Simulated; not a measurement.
**BN: single points about a listed cell**

How do energy, forces, pressure and gap of BN change under moves of single atoms, random distortions, further strains and shifts, swapped elements? Each case is one self-consistent run.

Program: an electronic-structure code. Level of theory: DFT PBE, scalar-relativistic, plane waves, PAW. These are calculated values, not measurements.

## Step 1: The system as given

It takes space group Fmm2 (No. 42, orthorhombic). The conventional cell has a = 2.503 Å, b = 6.991 Å, c = 4.332 Å, α = 90.00°, β = 90.00°, γ = 90.00°. B (site symmetry mm2) is surrounded by 3 N at 1.44 Å. N (site symmetry mm2) is surrounded by 3 B at 1.44 Å.

As a file:

```
CELL_PARAMETERS angstrom
0.00000 3.49532 2.16609
1.25163 0.00000 2.16609
1.25163 3.49532 0.00000
ATOMIC_POSITIONS crystal
B 0.00005 0.00005 0.99995
N 0.66665 0.66665 0.33335
```

The structure comes from the Materials Project (structure only).

## Step 2: Random moves and strain, cell strained

Against the listed cell: strain xx, yy, zz, yz, xz, xy = +3.8, +4.1, +4.3, -0.2, +1.0, -0.1 %; atoms moved by 0.25 Å root mean square, at most 0.25 Å.

input.yaml

```yaml
crystal:
  lattice:
    - [0.0174315802, 3.6343974464, 2.2519437002]
    - [1.3206422547, -0.0064748238, 2.2724642944]
    - [1.2947520102, 3.6378433205, 0.0045120477]
  atoms:
    - { symbol: B, position: [0.0239130113, -0.0171400922, 1.0467014945] }
    - { symbol: "N", position: [0.6427869787, 0.6838400822, 0.2865985155] }
basis:
  ecutwfc: 420
kpoints:
  mp_grid: { grid: [12, 12, 12] }
hamiltonian:
  xc: pbe
scf:
  occupations: { method: gaussian, width: 0.02 }
output:
  forces: true
  stress: true
  eigenvalues: true
  write_density: true
  write_potential: true
  elf: true
  volumetric_format: npy
```

Started as:

```
$ dft run input.yaml --threads 1 --pin off --max-ram 1331MiB --backend cpu --events-out ev --progress --plain --runs-dir out
```

Output:

```text
Warning: RAYON_NUM_THREADS=1 ignored (pool sized by the plan → 1); use --threads N
Engine: dft, x86_64-unknown-linux-gnu
Pseudopotentials: kind: paw
Pseudopotential: B, paw, valence charge 3, recommended cutoff 420 eV (normal), B.paw
Pseudopotential: N, paw, valence charge 5, recommended cutoff 420 eV (normal), N.paw
Functional definition: PBE
  parameter kappa = 0.804
  parameter beta = 0.06672455060314922
  exchange = pbe_x(kappa = kappa, mu = beta*pi^2/3)
  correlation = pbe_c(beta = beta)
Crystal: 2 atoms, lattice volume = 21.366 Å³
Basis set: ecut = 420 eV, 431 PW (Γ), exchange–correlation on 60×36×54 points (8 copies of the dense FFT grid, shifted against one another)
Bands: 8, of which v1, the nominal top of the filled ones, is band 4 counted from 1 (3 counted from 0)
Symmetry: 1 space group operations
Space group: P1 (ITA 1), of the structure as read, at distance tolerance 2.8e-5 Å
k-points: 868 of 1728 (time reversal used)
Non-local potential: B, projectors of the file, l = 0: 2, l = 1: 2, l = 2: 1
Non-local potential: N, projectors of the file, l = 0: 2, l = 1: 2, l = 2: 1
PAW form: soft (Blöchl's): semilocal exchange-correlation on the pseudo side does not see the compensation charge
PAW one-centre angular grid: B, 110 points (default); XC on 64 Gauss nodes
PAW one-centre angular grid: N, 110 points (default); XC on 64 Gauss nodes
Initial density: superposition of atomic densities (neutral atoms: chi_scale 0, normalization atom), corrected by the library's trained network
Initial wavefunctions: pseudopotential atomic-orbital guess
Functional: x = pbe(κ = 0.804, μ = 0.2195149727645171), c = pbe(β = 0.06672455060314922)
SCF iter   1: F=—  HF=-540.458127 eV  |F-HF|=—  |Δ(HF+E_count)|=         —  Δρ=9.99e-3  dr2=3.03e-2  ethr=1.77e-3  ⟨swp⟩=4.9  Hψ=46267  notcnv=0
preconditioner: auto → none  [insulator: Δε(μ)=1.561 eV  Ē_g=15.826 eV  σ=0.020 eV  W_gap=1.00  n_scr=2 (ndim 8)  ℏωp=22.7 eV  f_vac=0.000  D(μ)=0.00/eV (n_scr^D=0)  ε∞_Penn≈3.1]
SCF iter   2: F=—  HF=-540.451121 eV  |F-HF|=—  |Δ(HF+E_count)|=   7.01e-3  Δρ=3.47e-3  dr2=2.61e-3  ethr=3.79e-4  ⟨swp⟩=2.0  Hψ=16179  notcnv=0
SCF iter   3: F=—  HF=-540.450743 eV  |F-HF|=—  |Δ(HF+E_count)|=   3.78e-4  Δρ=8.00e-4  dr2=8.18e-5  ethr=3.26e-5  ⟨swp⟩=3.0  Hψ=13672  notcnv=0
SCF iter   4: F=—  HF=-540.450785 eV  |F-HF|=—  |Δ(HF+E_count)|=   4.13e-5  Δρ=1.91e-4  dr2=2.94e-6  ethr=1.02e-6  ⟨swp⟩=2.5  Hψ=10107  notcnv=0
iter 5 did not close the SCF: its close was put off for the readings that it lacked (scf_convergence_deferred on its scf_iter line)
SCF iter   5: F=-540.450790 eV  HF=-540.450790 eV  |F-HF|=7.22e-8  |Δ(HF+E_count)|=   5.08e-6  Δρ=1.52e-5  dr2=3.70e-8  ethr=3.68e-8  ⟨swp⟩=2.8  Hψ=10511  notcnv=0
SCF iter   6: F=-540.450790 eV  HF=-540.450790 eV  |F-HF|=1.20e-9  |Δ(HF+E_count)|=   8.69e-8  Δρ=2.07e-6  dr2=8.08e-10  ethr=4.63e-10  ⟨swp⟩=5.1  Hψ=34007  notcnv=0
SCF 1 converged in 6 iterations: F = -540.450790 eV  dr2 = 8.08e-10
SCF converged after 6 iterations
Free energy (F): -540.450790 eV
Harris-Foulkes:  -540.450790 eV  (|F-HF|=1.20e-9)
Internal energy: -540.450790 eV  (E = F + TS)
E sigma→0 (E₀):  -540.450790 eV
Fermi energy:    4.676257 eV
--- Per-component energies (eV) ---
  E_band       = -22.587970
  E_kinetic    = 172.285576
  E_local      = -343.338228  (includes V_loc(G=0)·N_el)
  E_nonlocal   = 56.974138
  E_hartree    = 111.891877
  E_xc         = -89.637044
  E_vxc        = -111.053256  (∫ρ·V_xc dr)
  E_paw        = -205.347616  (= ΣΔE_a)
  E_vpaw       = -21.240019  (= ΣTr[D̂ρ^β])
  E_aug_tail   = 0.000094  (compensation charges beyond the density's cutoff)
  E_ewald      = -243.279586
  E_smearing   = -0.000000  (= −TS)
  E_closure    = 0.000000  (closes the sum)
  Σ components = -540.450790   (vs F -540.450790, Δ=0.00e0)
--- Forces (eV/Å), atoms counted from 1 ---
  atom   1  B     -1.42106995    -6.67586507    -0.50358704
  atom   2  N      1.42107189     6.67590898     0.50358975
  max |Σ_I F_I| component: 4.39e-5 eV/Å
--- Stress (GPa, compression-positive) ---
      -23.510536      -5.395105      -5.500298
       -5.395100     -28.951607      -2.854206
       -5.500288      -2.854221     -24.740997
  P = ⅓ Tr σ = -25.7344 GPa (-257.344 kbar)
--- Band table (eV; the first three rows and the last of 868) ---
  k-point 0: bands = ["-13.2226", "-0.2911", "2.6305", "3.9931", "5.3587", "12.9354", "14.0955", "14.7781"]
  k-point 1: bands = ["-13.0858", "-0.1987", "2.3455", "3.4097", "5.6143", "12.8169", "14.4257", "15.1711"]
  k-point 2: bands = ["-12.6834", "0.0633", "1.3716", "2.3736", "6.1627", "12.4051", "15.0414", "16.0780"]
  k-point 867: bands = ["-10.2825", "-4.5272", "1.3105", "2.1301", "6.4717", "11.6519", "14.9405", "17.3712"]
```

Run time: 56 s. Hardware: 1 thread of an x86-64 CPU, shared host; peak memory 0.51 GiB.

Density in a lattice plane of the grid's cell (edges 4.28 and 3.86 Å, at 0.684 of the third edge), which holds N.

Values in e/Å³, 10 rows by 12 columns:
```
0.49 0.49 0.52 0.46 0.28 0.13 0.05 0.03 0.06 0.14 0.31 0.46
0.20 0.27 0.40 0.57 0.53 0.31 0.13 0.05 0.03 0.04 0.07 0.14
0.07 0.11 0.24 0.50 0.76 0.66 0.34 0.14 0.06 0.03 0.03 0.04
0.02 0.05 0.12 0.35 0.87 1.26 0.90 0.40 0.16 0.06 0.03 0.02
0.02 0.02 0.05 0.18 0.66 1.77 2.33 1.32 0.50 0.19 0.08 0.04
0.05 0.03 0.03 0.07 0.29 1.19 3.11 3.19 1.80 0.63 0.24 0.10
0.14 0.06 0.03 0.03 0.10 0.40 1.69 3.55 3.32 2.03 0.73 0.30
0.36 0.18 0.08 0.04 0.04 0.11 0.42 1.78 3.48 3.40 1.86 0.74
0.68 0.41 0.22 0.10 0.05 0.04 0.10 0.37 1.27 2.48 2.35 1.27
0.77 0.59 0.42 0.25 0.12 0.05 0.04 0.08 0.25 0.67 1.14 1.10
```
Columns run along the first of these edges and rows up along the second, over one cell in 12 and 10 even steps from the bottom left corner. Atoms in the plane (fractional): N at (0.64, 0.29).

ELF in the same plane.

Ten even steps from ' ' (0.01) to '@' (0.85):
```
####**++++++++++++++--..      ::++##%%@@@@@@%%%%
**++======++++******++--..      ..--++##########
==------==++**########**==::        ::--++++++++
::::..::--==**##%%%%%%##**==::..      ..::::----
........::==**##%%@@@@%%##++==::..          ....
        ..--++##%%@@@@@@%%##++--::..            
        ..--++##%%@@@@@@@@%%**++--::..          
        ..::==##%%@@@@@@@@%%##**++==--::..      
          ::==**%%@@@@@@%%%%%%##**++==--::..    
          ..--++%%@@@@%%##****####****++==--::..
::..        ::==##%%@@@@##==--==**####****++==--
==--..        ::++##@@@@%%++::..--++##%%####**++
**++--::..    ..--++%%@@@@%%++::..--**%%%%%%%%##
##**++==::..    ..--**%%@@@@%%**----++##@@@@@@%%
%%##**++==--..      ::**%%@@@@@@##**++##%%@@@@@@
@@%%##**++==--::      ::++%%@@@@@@@@%%%%%%@@@@@@
@@%%##**++++====::..    ..==##@@@@@@@@@@@@@@@@@@
%%%%##++++++++++==--..    ..--**%%@@@@@@@@@@@@@@
```
Columns run along the first of these edges and rows up along the second, over one cell in 24 and 18 even steps from the bottom left corner. Atoms in the plane (fractional): N at (0.64, 0.29).

Both are smooth fields of the valence electrons: close to the nuclei they are not physical.

Outside the cores ELF peaks at 0.92 on the B–N line, 0.7 Å from B; 0.87 beside N, off the lines to its neighbours, 0.7 Å from N.

Sizes of the forces (eV/Å): B1 6.84, N2 6.84.

## Step 3: One atom moved

The change: atom 2 (N) moved by 0.15 Å.

input.yaml

```yaml
crystal:
  lattice:
    - [0.0, 3.49531583, 2.16609124]
    - [1.2516321, 0.0, 2.16609124]
    - [1.2516321, 3.49531583, 0.0]
  atoms:
    - { symbol: B, position: [4.865e-05, 4.865e-05, 0.99995135] }
    - { symbol: "N", position: [0.7209669391, 0.6510321718, 0.261881535] }
basis:
  ecutwfc: 420
kpoints:
  mp_grid: { grid: [12, 12, 12] }
hamiltonian:
  xc: pbe
scf:
  occupations: { method: gaussian, width: 0.02 }
output:
  forces: true
  stress: true
  eigenvalues: true
  populations: true
```

Started as:

```
$ dft run input.yaml --threads 1 --pin off --max-ram 1331MiB --backend cpu --events-out ev --progress --plain --runs-dir out
```

Output, cut to the lines that bear on the results:

```text
Warning: RAYON_NUM_THREADS=1 ignored (pool sized by the plan → 1); use --threads N
[...]
[... 4 set-up lines as earlier in the session ...]
[...]
Crystal: 2 atoms, lattice volume = 18.953 Å³
Basis set: ecut = 420 eV, 365 PW (Γ), exchange–correlation on 60×36×50 points (8 copies of the dense FFT grid, shifted against one another)
Bands: 8, of which v1, the nominal top of the filled ones, is band 4 counted from 1 (3 counted from 0)
[... 1 set-up line as earlier in the session ...]
Space group: P1 (ITA 1), of the structure as read, at distance tolerance 2.7e-5 Å
k-points: 868 of 1728 (time reversal used)
[...]
SCF iter   1: F=—  HF=-542.047004 eV  |F-HF|=—  |Δ(HF+E_count)|=         —  Δρ=2.08e-3  dr2=2.38e-4  ethr=1.77e-3  ⟨swp⟩=4.9  Hψ=47439  notcnv=0
[...]
SCF iter   6: F=-542.048554 eV  HF=-542.048554 eV  |F-HF|=2.44e-10  |Δ(HF+E_count)|=   3.00e-8  Δρ=2.06e-6  dr2=5.39e-10  ethr=6.75e-10  ⟨swp⟩=2.4  Hψ=25043  notcnv=0
[...]
SCF converged after 6 iterations
Free energy (F): -542.048554 eV
[...]
E sigma→0 (E₀):  -542.048554 eV
Fermi energy:    6.062488 eV
[...]
--- Forces (eV/Å), atoms counted from 1 ---
  atom   1  B     -3.35049334    -0.68454654     3.19757522
  atom   2  N      3.35049871     0.68456522    -3.19757986
[...]
--- Stress (GPa, compression-positive) ---
        3.885943      -1.698567       9.835740
       -1.698557       1.393522       1.550203
        9.835505       1.550196      21.626876
  P = ⅓ Tr σ = 8.9688 GPa (89.688 kbar)
--- Band table (eV; the first three rows and the last of 868) ---
  k-point 0: bands = ["-13.5435", "-0.1941", "1.3452", "4.5162", "9.1152", "13.9308", "17.4187", "18.1245"]
[...]
--- Löwdin populations: 2 sites ---
  site symbol       q [e]
     0      B      2.5956
     1      N      5.3429
  spilling = 0.007680 (of n_electrons = 8.000000)
```

Run time: 44 s. Hardware: 1 thread of an x86-64 CPU, shared host; peak memory 0.49 GiB.

Per atom:

| atom | Löwdin electrons |
| --- | --- |
| B1 | 2.60 |
| N2 | 5.34 |

## Step 4: One element swapped, cell strained: N → Bi, first probe

What differs from the listed cell: Bi takes all sites of N, and lengths are scaled by 1.298 as a first guess of the size; strain xx, yy, zz, yz, xz, xy = +4.6, +4.6, +4.6, +0.0, +0.0, +0.0 %.

input.yaml

```yaml
crystal:
  lattice:
    - [0.0, 4.7436309411, 2.9396878357]
    - [1.6986392776, 0.0, 2.9396878357]
    - [1.6986392776, 4.7436309411, 0.0]
  atoms:
    - { symbol: B, position: [4.865e-05, 4.865e-05, 0.99995135] }
    - { symbol: Bi, position: [0.66665134, 0.66665134, 0.33334866] }
basis:
  ecutwfc: 420
kpoints:
  mp_grid: { grid: [6, 6, 6] }
hamiltonian:
  xc: pbe
scf:
  occupations: { method: gaussian, width: 0.1 }
output:
  forces: true
  stress: true
  eigenvalues: true
```

Started as:

```
$ dft run input.yaml --threads 1 --pin off --max-ram 1331MiB --backend cpu --events-out ev --progress --plain --runs-dir out
```

Output, cut to the lines that bear on the results:

```text
[...]
SCF converged after 6 iterations
Free energy (F): -12547.884869 eV
[...]
E sigma→0 (E₀):  -12547.884328 eV
Entropy (-TS):   -0.001081 eV (-0.540 meV/atom)
Fermi energy:    8.420825 eV
[...]
--- Forces (eV/Å), atoms counted from 1 ---
  atom   1  B      0.00000000     0.00000000     0.04076814
  atom   2  Bi     0.00000000     0.00000000    -0.04077108
[...]
--- Stress (GPa, compression-positive) ---
       60.606444       0.000000       0.000000
        0.000000      -0.383130       0.000000
        0.000000       0.000000      60.719330
  P = ⅓ Tr σ = 40.3142 GPa (403.142 kbar)
--- Band table (eV; the first three rows and the last of 46) ---
  k-point 0: bands = ["-15.2145", "-15.2142", "-15.1095", "-14.7133", "-14.7132", "-6.7944", "3.9160", "8.2166", "8.2260", "10.2466", "12.7414", "14.7109", "14.7832"]
[...]
```

Wall time 7.7 s (1 thread of an x86-64 CPU, shared host); peak memory 0.35 GiB.

## Step 5: One element swapped, cell strained: N → Bi

Changes to input.yaml since step 4:

```diff
@@ -11,3 +11,3 @@
 kpoints:
-  mp_grid: { grid: [6, 6, 6] }
+  mp_grid: { grid: [12, 12, 12] }
 hamiltonian:
@@ -15,3 +15,3 @@
 scf:
-  occupations: { method: gaussian, width: 0.1 }
+  occupations: { method: gaussian, width: 0.01 }
 output:
```

Started as:

```
$ dft run input.yaml --threads 1 --pin off --max-ram 1331MiB --backend cpu --events-out ev --progress --plain --runs-dir out
```

Output, cut to the lines that bear on the results:

```text
Warning: RAYON_NUM_THREADS=1 ignored (pool sized by the plan → 1); use --threads N
[...]
[... 2 set-up lines as earlier in the session ...]
Pseudopotential: Bi, paw, valence charge 15, recommended cutoff 420 eV (normal), Bi.paw
[... 1 set-up line as earlier in the session ...]
[...]
Crystal: 2 atoms, lattice volume = 47.374 Å³
Basis set: ecut = 420 eV, 927 PW (Γ), exchange–correlation on 80×48×72 points (8 copies of the dense FFT grid, shifted against one another)
Bands: 13, of which v1, the nominal top of the filled ones, is band 9 counted from 1 (8 counted from 0)
Symmetry: 4 space group operations
Space group: Fmm2 (ITA 42), of the structure as read, at distance tolerance 3.6e-5 Å
k-points: 280 of 1728 (time reversal used)
[...]
SCF iter   1: F=—  HF=-12547.911930 eV  |F-HF|=—  |Δ(HF+E_count)|=         —  Δρ=3.85e-3  dr2=1.41e-2  ethr=1.77e-3  ⟨swp⟩=6.7  Hψ=23774  notcnv=0
[...]
SCF iter   6: F=-12547.910438 eV  HF=-12547.910438 eV  |F-HF|=1.37e-8  |Δ(HF+E_count)|=   2.60e-6  Δρ=3.93e-6  dr2=6.19e-9  ethr=5.56e-10  ⟨swp⟩=8.6  Hψ=21457  notcnv=0
[...]
SCF converged after 6 iterations
Free energy (F): -12547.910438 eV
[...]
E sigma→0 (E₀):  -12547.910438 eV
Fermi energy:    8.426429 eV
[...]
--- Forces (eV/Å), atoms counted from 1 ---
  atom   1  B      0.00000000     0.00000000     0.02767225
  atom   2  Bi     0.00000000     0.00000000    -0.02767532
[...]
--- Stress (GPa, compression-positive) ---
       60.592116       0.000000       0.000000
        0.000000      -0.182758       0.000000
        0.000000       0.000000      60.689390
  P = ⅓ Tr σ = 40.3662 GPa (403.662 kbar)
--- Band table (eV; the first three rows and the last of 280) ---
  k-point 0: bands = ["-15.2104", "-15.2101", "-15.1006", "-14.7050", "-14.7047", "-6.7937", "3.9143", "8.2115", "8.2200", "10.2506", "12.7367", "14.7104", "14.7832"]
[...]
```

Wall time 39 s (1 thread of an x86-64 CPU, shared host); peak memory 0.52 GiB.

## Step 6: One element swapped, cell strained: N → P, first probe

What differs from the listed cell: P takes all sites of N, and lengths are scaled by 1.139 as a first guess of the size; strain xx, yy, zz, yz, xz, xy = -6.2, -1.4, +5.2, +0.0, +0.0, +0.0 %; atoms moved by 0.15 Å root mean square, at most 0.15 Å.

input.yaml

```yaml
crystal:
  lattice:
    - [0.0, 3.9263327413, 2.5964525115]
    - [1.3379657901, 0.0, 2.5964525115]
    - [1.3379657901, 3.9263327413, 0.0]
  atoms:
    - { symbol: B, position: [0.0346732303, 0.0346732303, 0.9653267697] }
    - { symbol: P, position: [0.6320267597, 0.6320267597, 0.3679732403] }
basis:
  ecutwfc: 420
kpoints:
  mp_grid: { grid: [8, 8, 8] }
hamiltonian:
  xc: pbe
scf:
  occupations: { method: gaussian, width: 0.1 }
output:
  forces: true
  stress: true
  eigenvalues: true
```

Started as:

```
$ dft run input.yaml --threads 1 --pin off --max-ram 1331MiB --backend cpu --events-out ev --progress --plain --runs-dir out
```

Output, cut to the lines that bear on the results:

```text
Warning: RAYON_NUM_THREADS=1 ignored (pool sized by the plan → 1); use --threads N
[...]
[... 2 set-up lines as earlier in the session ...]
Pseudopotential: P, paw, valence charge 5, recommended cutoff 420 eV (normal), P.paw
[... 1 set-up line as earlier in the session ...]
[...]
Crystal: 2 atoms, lattice volume = 27.280 Å³
Basis set: ecut = 420 eV, 521 PW (Γ), exchange–correlation on 64×40×60 points (8 copies of the dense FFT grid, shifted against one another)
Bands: 8, of which v1, the nominal top of the filled ones, is band 4 counted from 1 (3 counted from 0)
[... 1 set-up line as earlier in the session ...]
Space group: Fmm2 (ITA 42), of the structure as read, at distance tolerance 3.0e-5 Å
k-points: 95 of 512 (time reversal used)
[...]
SCF iter   1: F=—  HF=-905.115368 eV  |F-HF|=—  |Δ(HF+E_count)|=         —  Δρ=1.70e-2  dr2=7.59e-2  ethr=1.77e-3  ⟨swp⟩=6.5  Hψ=7437  notcnv=0
[...]
SCF iter   6: F=-905.091659 eV  HF=-905.091659 eV  |F-HF|=4.66e-10  |Δ(HF+E_count)|=   3.22e-8  Δρ=2.85e-6  dr2=1.26e-9  ethr=8.58e-10  ⟨swp⟩=5.0  Hψ=4337  notcnv=0
[...]
SCF converged after 6 iterations
Free energy (F): -905.091659 eV
[...]
E sigma→0 (E₀):  -905.090940 eV
Entropy (-TS):   -0.001438 eV (-0.719 meV/atom)
Fermi energy:    6.777891 eV
[...]
--- Forces (eV/Å), atoms counted from 1 ---
  atom   1  B     -0.00000000     0.00000000   -15.34858189
  atom   2  P      0.00000000     0.00000000    15.34861616
[...]
--- Stress (GPa, compression-positive) ---
      297.673208      -0.000000       0.000000
       -0.000000       1.213801      -0.000000
        0.000000      -0.000000      41.218487
  P = ⅓ Tr σ = 113.3685 GPa (1133.685 kbar)
--- Band table (eV; the first three rows and the last of 95) ---
  k-point 0: bands = ["-9.3088", "1.1457", "3.1524", "7.0947", "8.9941", "9.6153", "16.1347", "18.2030"]
[...]
```

Run time: 11 s. Hardware: 1 thread of an x86-64 CPU, shared host; peak memory 0.33 GiB.

## Step 7: Substitution of an element, cell strained: N → P

Changes to input.yaml since step 6:

```diff
@@ -11,3 +11,3 @@
 kpoints:
-  mp_grid: { grid: [8, 8, 8] }
+  mp_grid: { grid: [18, 18, 18] }
 hamiltonian:
@@ -20 +20,2 @@
   eigenvalues: true
+  populations: true
```

Started as:

```
$ dft run input.yaml --threads 1 --pin off --max-ram 1331MiB --backend cpu --events-out ev --progress --plain --runs-dir out
```

Output, cut to the lines that bear on the results:

```text
Warning: RAYON_NUM_THREADS=1 ignored (pool sized by the plan → 1); use --threads N
[...]
[... 4 set-up lines as earlier in the session ...]
[...]
Crystal: 2 atoms, lattice volume = 27.280 Å³
Basis set: ecut = 420 eV, 521 PW (Γ), exchange–correlation on 64×40×60 points (8 copies of the dense FFT grid, shifted against one another)
Bands: 8, of which v1, the nominal top of the filled ones, is band 4 counted from 1 (3 counted from 0)
[... 2 set-up lines as earlier in the session ...]
k-points: 865 of 5832 (time reversal used)
[...]
SCF iter   1: F=—  HF=-905.107885 eV  |F-HF|=—  |Δ(HF+E_count)|=         —  Δρ=1.67e-2  dr2=7.30e-2  ethr=1.77e-3  ⟨swp⟩=6.4  Hψ=68251  notcnv=0
[...]
SCF iter   6: F=-905.085507 eV  HF=-905.085507 eV  |F-HF|=1.66e-9  |Δ(HF+E_count)|=   4.09e-8  Δρ=3.47e-6  dr2=1.68e-9  ethr=6.56e-10  ⟨swp⟩=5.0  Hψ=41474  notcnv=0
[...]
SCF converged after 6 iterations
Free energy (F): -905.085507 eV
[...]
E sigma→0 (E₀):  -905.084249 eV
Entropy (-TS):   -0.002517 eV (-1.259 meV/atom)
Fermi energy:    6.774880 eV
[...]
--- Forces (eV/Å), atoms counted from 1 ---
  atom   1  B     -0.00000000     0.00000000   -15.19225005
  atom   2  P      0.00000000     0.00000000    15.19231114
[...]
--- Stress (GPa, compression-positive) ---
      298.467595      -0.000000       0.000000
       -0.000000       0.815054      -0.000000
        0.000000      -0.000000      40.446816
  P = ⅓ Tr σ = 113.2432 GPa (1132.432 kbar)
--- Band table (eV; the first three rows and the last of 865) ---
  k-point 0: bands = ["-9.3337", "1.1393", "3.1241", "7.0565", "8.9932", "9.5883", "16.0959", "18.1925"]
[...]
--- Löwdin populations: 2 sites ---
  site symbol       q [e]
     0      B      4.0098
     1      P      3.8478
  spilling = 0.017796 (of n_electrons = 8.000000)
```

Run time: 76 s. Hardware: 1 thread of an x86-64 CPU, shared host; peak memory 0.58 GiB.

By site:

| atom | Löwdin electrons |
| --- | --- |
| B1 | 4.01 |
| P2 | 3.85 |

(Continued in part 2 of 2.)
